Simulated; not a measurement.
# CaMg: a line through a two-coordinate scan

One line of a two-coordinate grid on CaMg (P-6m2, No. 187; 2 atoms in the cell): lattice constant a (and b) is varied, at lattice constant c = 5.288 Å.

Computed with an electronic-structure code (DFT PBE, scalar-relativistic, plane waves, PAW, unless a step's input says otherwise).

17 further runs of the same task are left out: 17 set aside as unsound or not needed.

### Step 1. The starting structure

The structure is hexagonal, space group P-6m2 (No. 187). Conventional cell: a = 3.696 Å, b = 3.696 Å, c = 5.566 Å, α = 90.00°, β = 90.00°, γ = 120.00°. Ca (site symmetry -6m2) has 6 Mg at 3.51 Å and 6 Ca at 3.70 Å as nearest neighbours. Mg (site symmetry -6m2) is surrounded by 6 Ca at 3.51 Å and 6 Mg at 3.70 Å.

Structure file:

```
Ca Mg
1.0
     3.69605    0.00000    0.00000
    -1.84802    3.20087    0.00000
     0.00000    0.00000    5.56647
Ca Mg
1 1
Direct
  0.00000 0.00000 0.50000
  0.66667 0.33333 0.00000
```

It goes back to an entry of the Materials Project, which need not be the stable form.

This cell was relaxed beforehand with the same method: volume 32.93 Å³/atom, gap on the mesh none (metal).

### Step 2. The scan

The energy is mapped over the lattice constants a and c of the conventional cell.

First coordinate, lattice constant a (and b): 7 values from 3.585 to 3.807 Å. Second coordinate, lattice constant c: 7 values from 5.288 to 5.845 Å.

Nothing else is relaxed (symmetry fixes all fractional coordinates). Energies count from the relaxed crystal. Points are written as (first, second).

### Step 3. The run at (3.585 Å, 5.288 Å)

Input file input.yaml:

```yaml
crystal:
  lattice:
    - [3.5852, 0.0, 0.0]
    - [-1.7926, 3.1048742776, 0.0]
    - [0.0, 0.0, 5.2882]
  atoms:
    - { symbol: Ca, position: [0.0, 0.0, 0.5] }
    - { symbol: Mg, position: [0.6666666667, 0.3333333333, 0.0] }
basis:
  ecutwfc: 520.0
kpoints:
  mp_grid: { grid: [15, 15, 8] }
hamiltonian:
  xc: pbe
  pseudopotentials: { kind: paw }
scf:
  occupations: { method: gaussian, width: 0.15 }
output:
  forces: true
  stress: true
  eigenvalues: true
```

Launch:

```sh
dft run input.yaml --threads 1 --pin off --max-ram 2048MiB --backend cpu --events-out ev --progress --plain --runs-dir out
```

Log:

```text
Warning: RAYON_NUM_THREADS=1 ignored (pool sized by the plan → 1); use --threads N
Engine: dft, aarch64-unknown-linux-gnu
Pseudopotentials: kind: paw
Pseudopotential: Ca, paw, valence charge 10, recommended cutoff 420 eV (normal), Ca.paw
Pseudopotential: Mg, paw, valence charge 10, recommended cutoff 420 eV (normal), Mg.paw
Functional definition: PBE
  parameter kappa = 0.804
  parameter beta = 0.06672455060314922
  exchange = pbe_x(kappa = kappa, mu = beta*pi^2/3)
  correlation = pbe_c(beta = beta)
Crystal: 2 atoms, lattice volume = 58.866 Å³
Basis set: ecut = 520 eV, 1567 PW (Γ), exchange–correlation on 54×54×80 points (8 copies of the dense FFT grid, shifted against one another)
Bands: 14, of which v1, the nominal top of the filled ones, is band 10 counted from 1 (9 counted from 0)
Symmetry: 12 space group operations
Space group: P-6m2 (ITA 187), of the structure as read, at distance tolerance 3.9e-5 Å
k-points: 135 of 1800 (time reversal used)
Non-local potential: Ca, projectors of the file, l = 0: 3, l = 1: 2, l = 2: 2
Non-local potential: Mg, projectors of the file, l = 0: 3, l = 1: 2, l = 2: 1
PAW form: soft (Blöchl's): semilocal exchange-correlation on the pseudo side does not see the compensation charge
PAW one-centre angular grid: Ca, 110 points (default); XC on 64 Gauss nodes
PAW one-centre angular grid: Mg, 110 points (default); XC on 64 Gauss nodes
Initial density: superposition of atomic densities (neutral atoms: chi_scale 0, normalization atom), corrected by the library's trained network
Initial wavefunctions: pseudopotential atomic-orbital guess
Functional: x = pbe(κ = 0.804, μ = 0.2195149727645171), c = pbe(β = 0.06672455060314922)
SCF iter   1: F=—  HF=-3740.497864 eV  |F-HF|=—  |Δ(HF+E_count)|=         —  Δρ=1.36e-3  dr2=4.35e-3  ethr=1.77e-3  ⟨swp⟩=6.7  Hψ=12498  notcnv=0
preconditioner: auto → none  [metal: Δε(μ)=0.024 eV  Ē_g=3.984 eV  σ=0.150 eV  W_gap=0.09  n_scr=8 (ndim 8)  ℏωp=9.7 eV  f_vac=0.000  D(μ)=1.45/eV (n_scr^D=8)  sad-step TF]
SCF iter   2: F=—  HF=-3740.497943 eV  |F-HF|=—  |Δ(HF+E_count)|=   7.86e-5  Δρ=6.56e-4  dr2=7.06e-4  ethr=2.18e-5  ⟨swp⟩=1.2  Hψ=3060  notcnv=0
SCF iter   3: F=—  HF=-3740.497864 eV  |F-HF|=—  |Δ(HF+E_count)|=   7.85e-5  Δρ=1.93e-4  dr2=5.30e-5  ethr=3.53e-6  ⟨swp⟩=1.9  Hψ=2106  notcnv=0
SCF iter   4: F=—  HF=-3740.497837 eV  |F-HF|=—  |Δ(HF+E_count)|=   2.67e-5  Δρ=3.49e-5  dr2=2.42e-6  ethr=2.65e-7  ⟨swp⟩=2.0  Hψ=2181  notcnv=0
SCF iter   5: F=—  HF=-3740.497837 eV  |F-HF|=—  |Δ(HF+E_count)|=   4.54e-7  Δρ=1.24e-5  dr2=1.04e-7  ethr=1.21e-8  ⟨swp⟩=2.0  Hψ=2211  notcnv=0
SCF iter   6: F=-3740.497837 eV  HF=-3740.497837 eV  |F-HF|=1.39e-10  |Δ(HF+E_count)|=   1.18e-8  Δρ=7.10e-7  dr2=2.74e-10  ethr=5.00e-10  ⟨swp⟩=5.1  Hψ=8174  notcnv=0
SCF 1 converged in 6 iterations: F = -3740.497837 eV  dr2 = 2.74e-10
SCF converged after 6 iterations
Free energy (F): -3740.497837 eV
Harris-Foulkes:  -3740.497837 eV  (|F-HF|=1.39e-10)
Internal energy: -3740.481440 eV  (E = F + TS)
E sigma→0 (E₀):  -3740.489639 eV
Entropy (-TS):   -0.016397 eV (-8.198 meV/atom)
Fermi energy:    5.915836 eV
--- Per-component energies (eV) ---
  E_band       = -516.026367
  E_kinetic    = 352.732475
  E_local      = -2455.357126  (includes V_loc(G=0)·N_el)
  E_nonlocal   = 160.062995
  E_hartree    = 863.489242
  E_xc         = -165.057764
  E_vxc        = -207.061503  (∫ρ·V_xc dr)
  E_paw        = -1151.155050  (= ΣΔE_a)
  E_vpaw       = -93.381992  (= ΣTr[D̂ρ^β])
  E_aug_tail   = -0.000005  (compensation charges beyond the density's cutoff)
  E_ewald      = -1345.196207
  E_smearing   = -0.016397  (= −TS)
  E_closure    = 0.000000  (closes the sum)
  Σ components = -3740.497837   (vs F -3740.497837, Δ=0.00e0)
--- Forces (eV/Å), atoms counted from 1 ---
  atom   1  Ca     0.00000000    -0.00000000    -0.00000000
  atom   2  Mg     0.00000000    -0.00000000    -0.00000000
  max |Σ_I F_I| component: 8.79e-17 eV/Å
--- Stress (GPa, compression-positive) ---
        2.710529       0.000000       0.000000
        0.000000       2.710529       0.000000
        0.000000       0.000000       4.107285
  P = ⅓ Tr σ = 3.1761 GPa (31.761 kbar)
--- Band table (eV; the first three rows and the last of 135) ---
  k-point 0: bands = ["-70.0832", "-36.8391", "-36.8391", "-36.8339", "-35.5641", "-16.5987", "-16.4614", "-16.4614", "0.4451", "5.2728", "5.8008", "8.6453", "8.6453", "10.0052"]
  k-point 1: bands = ["-70.0832", "-36.8391", "-36.8391", "-36.8340", "-35.5641", "-16.5994", "-16.4614", "-16.4614", "0.5359", "4.5668", "6.4405", "8.6514", "8.6514", "9.9765"]
  k-point 2: bands = ["-70.0832", "-36.8391", "-36.8391", "-36.8341", "-35.5639", "-16.6011", "-16.4614", "-16.4614", "0.8004", "3.6723", "7.1272", "8.6663", "8.6663", "9.9100"]
  k-point 134: bands = ["-70.0829", "-36.8433", "-36.8432", "-36.8332", "-35.5311", "-16.6448", "-16.6421", "-16.5550", "5.3494", "5.5951", "6.0376", "6.4783", "6.6920", "8.4070"]
```

Wall time 20 s (1 thread of Arm Neoverse N1, shared host); peak memory 0.43 GiB.

Energy on the map's scale: 33.6 meV/atom.

### Step 4. Grid point (3.622 Å, 5.288 Å)

input.yaml: that of step 3 with these lines changed.

```diff
@@ -2,4 +2,4 @@
   lattice:
-    - [3.5852, 0.0, 0.0]
-    - [-1.7926, 3.1048742776, 0.0]
+    - [3.6221, 0.0, 0.0]
+    - [-1.81105, 3.136830615, 0.0]
     - [0.0, 0.0, 5.2882]
```

Launch:

```sh
dft run input.yaml --threads 1 --pin off --max-ram 2048MiB --backend cpu --events-out ev --progress --plain --runs-dir out
```

Log:

```text
[... 31 lines left out ...]
SCF 1 converged in 6 iterations: F = -3740.516121 eV  dr2 = 1.90e-9
SCF converged after 6 iterations
Free energy (F): -3740.516121 eV
Harris-Foulkes:  -3740.516121 eV  (|F-HF|=1.42e-9)
Internal energy: -3740.499058 eV  (E = F + TS)
E sigma→0 (E₀):  -3740.507590 eV
Entropy (-TS):   -0.017063 eV (-8.532 meV/atom)
Fermi energy:    5.752073 eV
--- Per-component energies (eV) ---
  E_band       = -519.813669
  E_kinetic    = 352.343541
  E_local      = -2470.297141  (includes V_loc(G=0)·N_el)
  E_nonlocal   = 160.024126
  E_hartree    = 869.191880
  E_xc         = -164.886107
  E_vxc        = -206.830513  (∫ρ·V_xc dr)
  E_paw        = -1151.172292  (= ΣΔE_a)
  E_vpaw       = -93.437701  (= ΣTr[D̂ρ^β])
  E_aug_tail   = -0.000005  (compensation charges beyond the density's cutoff)
  E_ewald      = -1335.703060
  E_smearing   = -0.017063  (= −TS)
  E_closure    = -0.000000  (closes the sum)
  Σ components = -3740.516121   (vs F -3740.516121, Δ=0.00e0)
--- Forces (eV/Å), atoms counted from 1 ---
  atom   1  Ca     0.00000000    -0.00000000     0.00000000
  atom   2  Mg     0.00000000    -0.00000000     0.00000000
  max |Σ_I F_I| component: 5.55e-17 eV/Å
--- Stress (GPa, compression-positive) ---
        2.108967       0.000000       0.000000
        0.000000       2.108967       0.000000
        0.000000       0.000000       3.518892
  P = ⅓ Tr σ = 2.5789 GPa (25.789 kbar)
--- Band table (eV; the first three rows and the last of 135) ---
  k-point 0: bands = ["-70.2748", "-37.0311", "-37.0311", "-37.0255", "-35.7719", "-16.8049", "-16.6763", "-16.6763", "0.3395", "5.1610", "5.6848", "8.4461", "8.4461", "9.7633"]
  k-point 1: bands = ["-70.2748", "-37.0311", "-37.0311", "-37.0256", "-35.7718", "-16.8056", "-16.6763", "-16.6763", "0.4302", "4.4520", "6.3265", "8.4527", "8.4527", "9.7332"]
  k-point 2: bands = ["-70.2748", "-37.0311", "-37.0311", "-37.0257", "-35.7717", "-16.8073", "-16.6763", "-16.6763", "0.6943", "3.5557", "7.0118", "8.4689", "8.4689", "9.6638"]
  k-point 134: bands = ["-70.2745", "-37.0348", "-37.0347", "-37.0249", "-35.7430", "-16.8420", "-16.8396", "-16.7662", "5.1501", "5.4428", "5.8483", "6.2962", "6.5198", "8.2136"]
```

It took 21 s on 1 thread of Arm Neoverse N1, shared host; peak memory 0.43 GiB.

Energy on the map's scale: 24.4 meV/atom.

### Step 5. Variant: mp_grid.grid [8, 8, 4]

Input file input.yaml:

```yaml
crystal:
  lattice:
    - [3.6036, 0.0, 0.0]
    - [-1.8018, 3.1208091451, 0.0]
    - [0.0, 0.0, 4.8985]
  atoms:
    - { symbol: Ca, position: [0.0, 0.0, 0.5] }
    - { symbol: Mg, position: [0.6666666667, 0.3333333333, 0.0] }
basis:
  ecutwfc: 520.0
kpoints:
  mp_grid: { grid: [8, 8, 4] }
hamiltonian:
  xc: pbe
  pseudopotentials: { kind: paw }
scf:
  occupations: { method: gaussian, width: 0.15 }
output:
  forces: true
  eigenvalues: true
  stress: true
```

Launch:

```sh
dft run input.yaml --threads 1 --pin off --max-ram 2048MiB --backend cpu --events-out ev --progress --plain --runs-dir out
```

Log:

```text
Warning: RAYON_NUM_THREADS=1 ignored (pool sized by the plan → 1); use --threads N
Engine: dft, aarch64-unknown-linux-gnu
Pseudopotentials: kind: paw
Pseudopotential: Ca, paw, valence charge 10, recommended cutoff 420 eV (normal), Ca.paw
Pseudopotential: Mg, paw, valence charge 10, recommended cutoff 420 eV (normal), Mg.paw
Functional definition: PBE
  parameter kappa = 0.804
  parameter beta = 0.06672455060314922
  exchange = pbe_x(kappa = kappa, mu = beta*pi^2/3)
  correlation = pbe_c(beta = beta)
Crystal: 2 atoms, lattice volume = 55.089 Å³
Basis set: ecut = 520 eV, 1507 PW (Γ), exchange–correlation on 54×54×80 points (8 copies of the dense FFT grid, shifted against one another)
Bands: 14, of which v1, the nominal top of the filled ones, is band 10 counted from 1 (9 counted from 0)
Symmetry: 12 space group operations
Space group: P-6m2 (ITA 187), of the structure as read, at distance tolerance 3.8e-5 Å
k-points: 30 of 256 (time reversal used)
Non-local potential: Ca, projectors of the file, l = 0: 3, l = 1: 2, l = 2: 2
Non-local potential: Mg, projectors of the file, l = 0: 3, l = 1: 2, l = 2: 1
PAW form: soft (Blöchl's): semilocal exchange-correlation on the pseudo side does not see the compensation charge
PAW one-centre angular grid: Ca, 110 points (default); XC on 64 Gauss nodes
PAW one-centre angular grid: Mg, 110 points (default); XC on 64 Gauss nodes
Initial density: superposition of atomic densities (neutral atoms: chi_scale 0, normalization atom), corrected by the library's trained network
Initial wavefunctions: pseudopotential atomic-orbital guess
Functional: x = pbe(κ = 0.804, μ = 0.2195149727645171), c = pbe(β = 0.06672455060314922)
SCF iter   1: F=—  HF=-3740.348569 eV  |F-HF|=—  |Δ(HF+E_count)|=         —  Δρ=1.57e-3  dr2=3.66e-3  ethr=1.77e-3  ⟨swp⟩=6.0  Hψ=2582  notcnv=0
preconditioner: auto → none  [metal: Δε(μ)=0.142 eV  Ē_g=4.104 eV  σ=0.150 eV  W_gap=0.42  n_scr=8 (ndim 8)  ℏωp=10.0 eV  f_vac=0.000  D(μ)=1.16/eV (n_scr^D=2)  sad-step TF]
SCF iter   2: F=—  HF=-3740.348242 eV  |F-HF|=—  |Δ(HF+E_count)|=   3.26e-4  Δρ=9.32e-4  dr2=1.21e-3  ethr=1.83e-5  ⟨swp⟩=1.2  Hψ=685  notcnv=0
SCF iter   3: F=—  HF=-3740.348074 eV  |F-HF|=—  |Δ(HF+E_count)|=   1.68e-4  Δρ=2.81e-4  dr2=7.55e-5  ethr=6.04e-6  ⟨swp⟩=1.9  Hψ=464  notcnv=0
SCF iter   4: F=—  HF=-3740.348051 eV  |F-HF|=—  |Δ(HF+E_count)|=   2.29e-5  Δρ=6.31e-5  dr2=4.73e-6  ethr=3.77e-7  ⟨swp⟩=2.3  Hψ=694  notcnv=0
SCF iter   5: F=—  HF=-3740.348050 eV  |F-HF|=—  |Δ(HF+E_count)|=   1.16e-6  Δρ=1.51e-5  dr2=2.11e-7  ethr=2.37e-8  ⟨swp⟩=2.0  Hψ=483  notcnv=0
SCF iter   6: F=-3740.348050 eV  HF=-3740.348050 eV  |F-HF|=1.84e-9  |Δ(HF+E_count)|=   4.19e-8  Δρ=2.10e-6  dr2=2.42e-9  ethr=5.00e-10  ⟨swp⟩=5.0  Hψ=1921  notcnv=0
SCF 1 converged in 6 iterations: F = -3740.348050 eV  dr2 = 2.42e-9
SCF converged after 6 iterations
Free energy (F): -3740.348050 eV
Harris-Foulkes:  -3740.348050 eV  (|F-HF|=1.84e-9)
Internal energy: -3740.335084 eV  (E = F + TS)
E sigma→0 (E₀):  -3740.341567 eV
Entropy (-TS):   -0.012966 eV (-6.483 meV/atom)
Fermi energy:    6.517535 eV
--- Per-component energies (eV) ---
  E_band       = -503.440976
  E_kinetic    = 354.140315
  E_local      = -2415.533196  (includes V_loc(G=0)·N_el)
  E_nonlocal   = 160.299543
  E_hartree    = 849.287365
  E_xc         = -165.690743
  E_vxc        = -207.915499  (∫ρ·V_xc dr)
  E_paw        = -1151.017029  (= ΣΔE_a)
  E_vpaw       = -93.006147  (= ΣTr[D̂ρ^β])
  E_aug_tail   = -0.000005  (compensation charges beyond the density's cutoff)
  E_ewald      = -1371.821335
  E_smearing   = -0.012966  (= −TS)
  E_closure    = 0.000000  (closes the sum)
  Σ components = -3740.348050   (vs F -3740.348050, Δ=0.00e0)
--- Forces (eV/Å), atoms counted from 1 ---
  atom   1  Ca     0.00000000    -0.00000000     0.00000000
  atom   2  Mg     0.00000000    -0.00000000     0.00000000
  max |Σ_I F_I| component: 7.05e-17 eV/Å
--- Stress (GPa, compression-positive) ---
        5.024861       0.000000       0.000000
       -0.000000       5.024861       0.000000
        0.000000       0.000000       8.212446
  P = ⅓ Tr σ = 6.0874 GPa (60.874 kbar)
--- Band table (eV; the first three rows and the last of 30) ---
  k-point 0: bands = ["-69.4403", "-36.2009", "-36.1923", "-36.1923", "-34.8636", "-15.9415", "-15.7671", "-15.7671", "0.8175", "6.1200", "6.9720", "9.1770", "9.1770", "10.5577"]
  k-point 1: bands = ["-69.4403", "-36.2012", "-36.1923", "-36.1923", "-34.8631", "-15.9475", "-15.7670", "-15.7670", "1.2437", "4.4880", "8.1782", "9.2179", "9.2179", "10.3829"]
  k-point 2: bands = ["-69.4403", "-36.2016", "-36.1923", "-36.1923", "-34.8625", "-15.9535", "-15.7668", "-15.7668", "2.1084", "3.0504", "8.7833", "9.2605", "9.2605", "10.2299"]
  k-point 29: bands = ["-69.4400", "-36.2002", "-36.1970", "-36.1955", "-34.8325", "-15.9758", "-15.9066", "-15.9044", "5.3128", "6.0869", "6.4244", "7.2087", "7.3896", "9.3344"]
```

Wall time 4.3 s (1 thread of Arm Neoverse N1, shared host); peak memory 0.3 GiB.

| run | ending | energy change | pressure (GPa) | gap (eV) | force (eV/Å) | cycles | time |
| --- | --- | --- | --- | --- | --- | --- | --- |
| step 4 | converged | 0 | 2.6 | 0.00 | 0.00 | 6 | 21 s |
| variant | converged | +84.0 meV/atom (other cell) | 6.1 | 0.00 | 0.00 | 6 | 4.3 s |

Changing the k-point mesh and cell moves the energy by +84.0 meV/atom, and the pressure goes from 2.6 to 6.1 GPa. More than one kind of setting changed, and this run alone doesn't tell their shares apart.

### Step 6. Point (3.659 Å, 5.288 Å)

input.yaml: that of step 4 with these lines changed.

```diff
@@ -2,4 +2,4 @@
   lattice:
-    - [3.6221, 0.0, 0.0]
-    - [-1.81105, 3.136830615, 0.0]
+    - [3.6591, 0.0, 0.0]
+    - [-1.82955, 3.168873555, 0.0]
     - [0.0, 0.0, 5.2882]
```

Launch:

```sh
dft run input.yaml --threads 1 --pin off --max-ram 2048MiB --backend cpu --events-out ev --progress --plain --runs-dir out
```

Log:

```text
[... 31 lines left out ...]
SCF 1 converged in 6 iterations: F = -3740.530181 eV  dr2 = 8.56e-9
SCF converged after 6 iterations
Free energy (F): -3740.530181 eV
Harris-Foulkes:  -3740.530181 eV  (|F-HF|=7.10e-9)
Internal energy: -3740.512646 eV  (E = F + TS)
E sigma→0 (E₀):  -3740.521413 eV
Entropy (-TS):   -0.017536 eV (-8.768 meV/atom)
Fermi energy:    5.591308 eV
--- Per-component energies (eV) ---
  E_band       = -523.522301
  E_kinetic    = 351.966779
  E_local      = -2485.092890  (includes V_loc(G=0)·N_el)
  E_nonlocal   = 159.987063
  E_hartree    = 874.856061
  E_xc         = -164.718150
  E_vxc        = -206.604634  (∫ρ·V_xc dr)
  E_paw        = -1151.188712  (= ΣΔE_a)
  E_vpaw       = -93.490864  (= ΣTr[D̂ρ^β])
  E_aug_tail   = -0.000005  (compensation charges beyond the density's cutoff)
  E_ewald      = -1326.322793
  E_smearing   = -0.017536  (= −TS)
  E_closure    = -0.000000  (closes the sum)
  Σ components = -3740.530181   (vs F -3740.530181, Δ=0.00e0)
--- Forces (eV/Å), atoms counted from 1 ---
  atom   1  Ca     0.00000000    -0.00000000     0.00000000
  atom   2  Mg     0.00000000    -0.00000000     0.00000000
  max |Σ_I F_I| component: 4.63e-17 eV/Å
--- Stress (GPa, compression-positive) ---
        1.550131      -0.000000       0.000000
       -0.000000       1.550131       0.000000
        0.000000       0.000000       2.960761
  P = ⅓ Tr σ = 2.0203 GPa (20.203 kbar)
--- Band table (eV; the first three rows and the last of 135) ---
  k-point 0: bands = ["-70.4617", "-37.2185", "-37.2185", "-37.2123", "-35.9767", "-17.0079", "-16.8873", "-16.8873", "0.2373", "5.0529", "5.5726", "8.2502", "8.2502", "9.5271"]
  k-point 1: bands = ["-70.4617", "-37.2185", "-37.2185", "-37.2124", "-35.9767", "-17.0085", "-16.8873", "-16.8873", "0.3278", "4.3411", "6.2157", "8.2574", "8.2574", "9.4957"]
  k-point 2: bands = ["-70.4617", "-37.2185", "-37.2185", "-37.2125", "-35.9765", "-17.0101", "-16.8873", "-16.8873", "0.5916", "3.4431", "6.8988", "8.2750", "8.2750", "9.4233"]
  k-point 134: bands = ["-70.4614", "-37.2217", "-37.2216", "-37.2118", "-35.9514", "-17.0371", "-17.0348", "-16.9735", "4.9554", "5.2948", "5.6645", "6.1191", "6.3529", "8.0241"]
```

Wall time 20 s (1 thread of Arm Neoverse N1, shared host); peak memory 0.44 GiB.

That is 17.4 meV/atom from the zero.

### Step 7. The run at (3.696 Å, 5.288 Å)

input.yaml: that of step 6 with these lines changed.

```diff
@@ -2,4 +2,4 @@
   lattice:
-    - [3.6591, 0.0, 0.0]
-    - [-1.82955, 3.168873555, 0.0]
+    - [3.6960474202, 0.0, 0.0]
+    - [-1.8480237101, 3.2008709595, 0.0]
     - [0.0, 0.0, 5.2882]
```

Launch:

```sh
dft run input.yaml --threads 1 --pin off --max-ram 2048MiB --backend cpu --events-out ev --progress --plain --runs-dir out
```

Log:

```text
[... 31 lines left out ...]
SCF 1 converged in 6 iterations: F = -3740.540172 eV  dr2 = 1.90e-8
SCF converged after 6 iterations
Free energy (F): -3740.540172 eV
Harris-Foulkes:  -3740.540172 eV  (|F-HF|=1.64e-8)
Internal energy: -3740.522375 eV  (E = F + TS)
E sigma→0 (E₀):  -3740.531274 eV
Entropy (-TS):   -0.017797 eV (-8.899 meV/atom)
Fermi energy:    5.433812 eV
--- Per-component energies (eV) ---
  E_band       = -527.139685
  E_kinetic    = 351.602798
  E_local      = -2499.683217  (includes V_loc(G=0)·N_el)
  E_nonlocal   = 159.951607
  E_hartree    = 880.457298
  E_xc         = -164.554400
  E_vxc        = -206.384530  (∫ρ·V_xc dr)
  E_paw        = -1151.204112  (= ΣΔE_a)
  E_vpaw       = -93.541012  (= ΣTr[D̂ρ^β])
  E_aug_tail   = -0.000005  (compensation charges beyond the density's cutoff)
  E_ewald      = -1317.092343
  E_smearing   = -0.017797  (= −TS)
  E_closure    = -0.000000  (closes the sum)
  Σ components = -3740.540172   (vs F -3740.540172, Δ=0.00e0)
--- Forces (eV/Å), atoms counted from 1 ---
  atom   1  Ca     0.00000000    -0.00000000     0.00000000
  atom   2  Mg     0.00000000    -0.00000000     0.00000000
  max |Σ_I F_I| component: 5.55e-17 eV/Å
--- Stress (GPa, compression-positive) ---
        1.028574      -0.000000       0.000000
        0.000000       1.028574       0.000000
        0.000000       0.000000       2.447530
  P = ⅓ Tr σ = 1.5016 GPa (15.016 kbar)
--- Band table (eV; the first three rows and the last of 135) ---
  k-point 0: bands = ["-70.6431", "-37.4003", "-37.4003", "-37.3936", "-36.1779", "-17.2068", "-17.0940", "-17.0940", "0.1387", "4.9486", "5.4646", "8.0583", "8.0583", "9.2973"]
  k-point 1: bands = ["-70.6431", "-37.4003", "-37.4003", "-37.3936", "-36.1779", "-17.2074", "-17.0939", "-17.0939", "0.2290", "4.2344", "6.1085", "8.0660", "8.0660", "9.2645"]
  k-point 2: bands = ["-70.6431", "-37.4003", "-37.4003", "-37.3937", "-36.1777", "-17.2090", "-17.0939", "-17.0939", "0.4926", "3.3348", "6.7885", "8.0849", "8.0849", "9.1891"]
  k-point 134: bands = ["-70.6429", "-37.4031", "-37.4031", "-37.3931", "-36.1557", "-17.2293", "-17.2271", "-17.1764", "4.7661", "5.1516", "5.4865", "5.9474", "6.1916", "7.8389"]
```

Wall time 21 s (1 thread of Arm Neoverse N1, shared host); peak memory 0.45 GiB.

On the map this point reads 12.4 meV/atom.

[end of part 1 of 2]
